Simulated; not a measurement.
# Hf2N: energy landscapes, part 2 of 2

This session takes Hf2N and sets out to slide the crystal rigidly across a (1 0 0) plane and open the crystal across a (1 0 0) plane.

DFT PBEsol, scalar-relativistic, plane waves, PAW.

### 7 All points together

Collected from the runs (energy zero: the undisturbed cell):

```tsv
f	γ (mJ/m²)	shear traction (GPa)
0.000	0	0.0
0.100	487	30.5
0.200	1958	59.3
0.400	6288	54.7
```

Not run, since symmetry makes them alike: 0.600 repeats 0.400, 0.800 repeats 0.200. Energy, pressure and gap are the same there.

### 8 Setting up rigid cleavage

The cut lies on the cell's a–b face, a (1 0 0) plane of area 17.09 Å², between layers 1.08 Å apart (N below, Hf above); the cell is 10.6 Å thick. Vector c is lengthened by d along the normal with the atoms' Cartesian places fixed: one unrelaxed cut per cell.

### 9 At d = 1.00 Å

Contents of input.yaml:

```yaml
crystal:
  lattice:
    - [0.0, -5.2955389246, 0.0]
    - [0.0, 0.0, -3.2274489833]
    - [11.5910778492, 0.0, 0.0]
  atoms:
    - { symbol: Hf, position: [0.7045366981, 0.0, 0.0882492377] }
    - { symbol: Hf, position: [0.7045366981, 0.0, 0.5451126109] }
    - { symbol: Hf, position: [0.2954633019, 1.0, 0.2751398893] }
    - { symbol: Hf, position: [0.2954633019, 1.0, 0.7320032624] }
    - { symbol: Hf, position: [0.7954633019, 0.5, 0.3166809243] }
    - { symbol: Hf, position: [0.7954633019, 0.5, 0.7735442974] }
    - { symbol: Hf, position: [0.2045366981, 0.5, 0.0467082027] }
    - { symbol: Hf, position: [0.2045366981, 0.5, 0.5035715759] }
    - { symbol: "N", position: [1.0, 0.0, 0.8669896232] }
    - { symbol: "N", position: [1.0, 0.0, 0.4101262501] }
    - { symbol: "N", position: [0.5, 0.5, 0.1816945635] }
    - { symbol: "N", position: [0.5, 0.5, 0.6385579366] }
basis:
  ecutwfc: 420
kpoints:
  mp_grid: { grid: [9, 14, 5] }
hamiltonian:
  xc: pbesol
scf:
  occupations: { method: gaussian, width: 0.15 }
output:
  forces: true
  stress: true
  eigenvalues: true
  write_density: true
  write_potential: true
  elf: true
  volumetric_format: npy
```

On the command line:

```bash
dft run input.yaml --threads 2 --pin off --max-ram 5120MiB --backend cpu --events-out ev --progress --plain --runs-dir out
```

What it wrote, shortened:

```text
Warning: RAYON_NUM_THREADS=2 ignored (pool sized by the plan → 2); use --threads N
[...]
Pseudopotentials: kind: paw
Pseudopotential: Hf, paw, valence charge 26, recommended cutoff 420 eV (normal), Hf.paw
Pseudopotential: N, paw, valence charge 5, recommended cutoff 420 eV (normal), N.paw
Functional definition: PBEsol
[...]
Crystal: 12 atoms, lattice volume = 198.104 Å³
Basis set: ecut = 420 eV, 3873 PW (Γ), exchange–correlation on 72×48×160 points (8 copies of the dense FFT grid, shifted against one another)
Bands: 137, of which v1, the nominal top of the filled ones, is band 114 counted from 1 (113 counted from 0)
Symmetry: 2 space group operations
Space group: Pm (ITA 6), of the structure as read, at distance tolerance 5.8e-5 Å
k-points: 184 of 630 (time reversal used)
[...]
SCF converged after 12 iterations
Free energy (F): -126310.711828 eV
[...]
E sigma→0 (E₀):  -126310.671523 eV
Entropy (-TS):   -0.080611 eV (-6.718 meV/atom)
Fermi energy:    19.138589 eV
[...]
--- Forces (eV/Å), atoms counted from 1 ---
  atom   1  Hf    -1.11938463    -0.11107259     0.00000000
  atom   2  Hf    -0.05749909     0.00619784     0.00000000
  atom   3  Hf    -0.12316209     0.20579557     0.00000000
  atom   4  Hf     1.05455507     0.59896709    -0.00000000
  atom   5  Hf    -0.11960555     0.13069746     0.00000000
  atom   6  Hf     2.65598754    -1.38293881    -0.00000000
  atom   7  Hf    -2.29353722     0.24131619     0.00000000
  atom   8  Hf     0.08578349     0.01299959    -0.00000000
[...]
--- Stress (GPa, compression-positive) ---
      -11.938121       0.264338       0.000000
        0.264338      -4.024022      -0.000000
        0.000000      -0.000000      -3.142542
  P = ⅓ Tr σ = -6.3682 GPa (-63.682 kbar)
--- Band table (eV; the first three rows and the last of 184) ---
[...]
```

Wall time 3.5 min (2 threads of Intel Xeon 6975P-C (Granite Rapids), shared host); peak memory 3.2 GiB.

Density in a lattice plane of the grid's cell (edges 5.30 and 11.59 Å, at 0.000 of the third edge), which holds Hf and N.

Ten even steps from '0' (0.06 e/Å³) to '9' (33.91 e/Å³):
```
0000000000
0000000000
0000000000
0000000000
0028200000
0025100000
0000000000
0000000100
0000002930
0000000310
0000000000
1000000000
0000000000
0027200000
0027100000
0000000000
0000000100
0000002930
0000001410
0000000000
```
Columns run along the first of these edges and rows up along the second, over one cell in 10 and 20 even steps from the bottom left corner. Atoms in the plane (fractional): Hf at (0.70, 0.09), Hf at (0.70, 0.55), Hf at (0.30, 0.28), Hf at (0.30, 0.73), N at (0.00, 0.87), N at (0.00, 0.41).

ELF in the same plane.

Values, 12 rows by 6 columns:
```
0.77 0.60 0.19 0.38 0.13 0.60
0.54 0.51 0.11 0.35 0.33 0.66
0.27 0.64 0.82 0.23 0.56 0.28
0.52 0.30 0.60 0.11 0.27 0.40
0.38 0.60 0.53 0.14 0.84 0.55
0.53 0.25 0.52 0.18 0.82 0.41
0.05 0.69 0.33 0.59 0.24 0.67
0.69 0.27 0.70 0.20 0.49 0.30
0.30 0.64 0.84 0.17 0.60 0.57
0.52 0.28 0.17 0.11 0.34 0.20
0.42 0.57 0.66 0.24 0.80 0.71
0.28 0.21 0.51 0.27 0.26 0.06
```
Columns run along the first of these edges and rows up along the second, over one cell in 6 and 12 even steps from the bottom left corner. Atoms in the plane (fractional): Hf at (0.70, 0.09), Hf at (0.70, 0.55), Hf at (0.30, 0.28), Hf at (0.30, 0.73), N at (0.00, 0.87), N at (0.00, 0.41).

Both are smooth fields of the valence electrons: close to the nuclei they are not physical.

Outside the cores ELF peaks at 0.84 beside N, off the lines to its neighbours, 0.7 Å from N; 0.81 in the shell around N, 0.6 Å from N; 0.68 between the atoms, 1.8 Å from Hf.

### 10 At d = 3.00 Å

Contents of input.yaml:

```yaml
crystal:
  lattice:
    - [0.0, -5.2955389246, 0.0]
    - [0.0, 0.0, -3.2274489833]
    - [13.5910778492, 0.0, 0.0]
  atoms:
    - { symbol: Hf, position: [0.7045366981, 0.0, 0.0752628891] }
    - { symbol: Hf, position: [0.7045366981, 0.0, 0.4648963665] }
    - { symbol: Hf, position: [0.2954633019, 1.0, 0.2346515789] }
    - { symbol: Hf, position: [0.2954633019, 1.0, 0.6242850563] }
    - { symbol: Hf, position: [0.7954633019, 0.5, 0.2700796278] }
    - { symbol: Hf, position: [0.7954633019, 0.5, 0.6597131052] }
    - { symbol: Hf, position: [0.2045366981, 0.5, 0.0398348402] }
    - { symbol: Hf, position: [0.2045366981, 0.5, 0.4294683176] }
    - { symbol: "N", position: [1.0, 0.0, 0.7394074501] }
    - { symbol: "N", position: [1.0, 0.0, 0.3497739727] }
    - { symbol: "N", position: [0.5, 0.5, 0.154957234] }
    - { symbol: "N", position: [0.5, 0.5, 0.5445907114] }
basis:
  ecutwfc: 420
kpoints:
  mp_grid: { grid: [9, 14, 5] }
hamiltonian:
  xc: pbesol
scf:
  occupations: { method: gaussian, width: 0.15 }
output:
  forces: true
  stress: true
  eigenvalues: true
```

On the command line:

```bash
dft run input.yaml --threads 2 --pin off --max-ram 5120MiB --backend cpu --events-out ev --progress --plain --runs-dir out
```

What it wrote:

```text
Warning: RAYON_NUM_THREADS=2 ignored (pool sized by the plan → 2); use --threads N
Engine: dft, x86_64-unknown-linux-gnu
[... 4 set-up lines as earlier in the session ...]
  exchange = pbesol_x
  correlation = pbesol_c
Crystal: 12 atoms, lattice volume = 232.286 Å³
Basis set: ecut = 420 eV, 4559 PW (Γ), exchange–correlation on 72×48×192 points (8 copies of the dense FFT grid, shifted against one another)
Bands: 137, of which v1, the nominal top of the filled ones, is band 114 counted from 1 (113 counted from 0)
[... 1 set-up line as earlier in the session ...]
Space group: Pm (ITA 6), of the structure as read, at distance tolerance 6.1e-5 Å
k-points: 184 of 630 (time reversal used)
Non-local potential: Hf, projectors of the file, l = 0: 3, l = 1: 2, l = 2: 2, l = 3: 3
Non-local potential: N, projectors of the file, l = 0: 2, l = 1: 2, l = 2: 1
PAW form: soft (Blöchl's): semilocal exchange-correlation on the pseudo side does not see the compensation charge
PAW frozen core: Hf, regenerated for the run's functional, and the local potential with it (the file was generated under x = pbe(κ = 0.804, μ = 0.2195149727645171), c = pbe(β = 0.06672455060314922))
PAW frozen core: N, regenerated for the run's functional, and the local potential with it (the file was generated under x = pbe(κ = 0.804, μ = 0.2195149727645171), c = pbe(β = 0.06672455060314922))
PAW one-centre angular grid: Hf, 590 points (default); XC on 64 Gauss nodes
PAW one-centre angular grid: N, 110 points (default); XC on 64 Gauss nodes
Initial density: superposition of atomic densities (neutral atoms: chi_scale 0, normalization atom), corrected by the library's trained network
Initial wavefunctions: pseudopotential atomic-orbital guess
Functional: x = pbesol(κ = 0.804, μ = 0.12345679012345678), c = pbesol(β = 0.046)
SCF iter   1: F=—  HF=-126307.933661 eV  |F-HF|=—  |Δ(HF+E_count)|=         —  Δρ=1.39e-2  dr2=5.96e0  ethr=1.77e-3  ⟨swp⟩=4.1  Hψ=78339  notcnv=0  defer=152
preconditioner: auto → LDOS  [metal: Δε(μ)=0.000 eV  Ē_g=17.260 eV  σ=0.150 eV  W_gap=0.00  n_scr=88 (ndim 8)  ℏωp=35.5 eV  f_vac=0.169  D(μ)=8.48/eV (n_scr^D=72)  β→1.0]
SCF iter   2: F=—  HF=-126307.709111 eV  |F-HF|=—  |Δ(HF+E_count)|=   2.25e-1  Δρ=5.26e-3  dr2=2.63e-1  ethr=1.77e-3  ⟨swp⟩=2.0  Hψ=30298  notcnv=0  defer=2748
SCF iter   3: F=—  HF=-126307.688729 eV  |F-HF|=—  |Δ(HF+E_count)|=   2.04e-2  Δρ=3.00e-3  dr2=5.98e-2  ethr=1.15e-4  ⟨swp⟩=2.0  Hψ=43445  notcnv=0  defer=2748
SCF iter   4: F=—  HF=-126307.680293 eV  |F-HF|=—  |Δ(HF+E_count)|=   8.44e-3  Δρ=6.16e-4  dr2=3.00e-3  ethr=2.62e-5  ⟨swp⟩=2.0  Hψ=41950  notcnv=0  defer=2748
SCF iter   5: F=—  HF=-126307.680187 eV  |F-HF|=—  |Δ(HF+E_count)|=   1.05e-4  Δρ=3.05e-4  dr2=4.16e-4  ethr=1.32e-6  ⟨swp⟩=2.0  Hψ=41270  notcnv=0  defer=2748
SCF iter   6: F=—  HF=-126307.680121 eV  |F-HF|=—  |Δ(HF+E_count)|=   6.69e-5  Δρ=1.25e-4  dr2=5.52e-5  ethr=1.82e-7  ⟨swp⟩=2.0  Hψ=43368  notcnv=0  defer=2748
SCF iter   7: F=—  HF=-126307.680365 eV  |F-HF|=—  |Δ(HF+E_count)|=   2.44e-4  Δρ=5.14e-5  dr2=1.11e-5  ethr=2.42e-8  ⟨swp⟩=2.0  Hψ=43980  notcnv=0  defer=2666
SCF iter   8: F=—  HF=-126307.680365 eV  |F-HF|=—  |Δ(HF+E_count)|=   1.78e-7  Δρ=2.09e-5  dr2=1.56e-6  ethr=4.86e-9  ⟨swp⟩=2.0  Hψ=42118  notcnv=0  defer=2666
SCF iter   9: F=—  HF=-126307.680365 eV  |F-HF|=—  |Δ(HF+E_count)|=   8.48e-9  Δρ=8.00e-6  dr2=4.05e-7  ethr=6.86e-10  ⟨swp⟩=2.0  Hψ=41946  notcnv=0  defer=2666
```

Wall time 3 min (2 threads of Intel Xeon 6975P-C (Granite Rapids), shared host).

Time ran out before the run ended; nothing from it is used below.

### 11 Results of the scan

```tsv
point	energy above the reference (meV/cell)	pressure (GPa)	largest force (eV/Å)
d = 1.00 Å	3498.8	-6.4	2.99
```

### 12 Summary of results

This closing draws on all 2 parts.

| quantity | value |
| --- | --- |
| highest fault energy sampled (sliding across a plane) | 6288 mJ/m² at f = 0.400 |
| largest shear traction sampled (sliding across a plane) | 59.3 GPa |
| points finished (rigid cleavage) | 1 |
| costliest of them (rigid cleavage) | 3498.8 meV/cell at d = 1.00 Å |

What this shows: Sliding across a plane: of the points run, the one at f = 0.400 is highest, 6288 mJ/m². Nothing is relaxed, so these energies are upper bounds; letting the layers move apart would lower them. Rigid cleavage: no fit is made from so few points. Spin-orbit coupling is left out for Hf. Where forces pass 15 eV/Å atoms stand far too close, the PAW spheres overlap strongly and those numbers are rough.
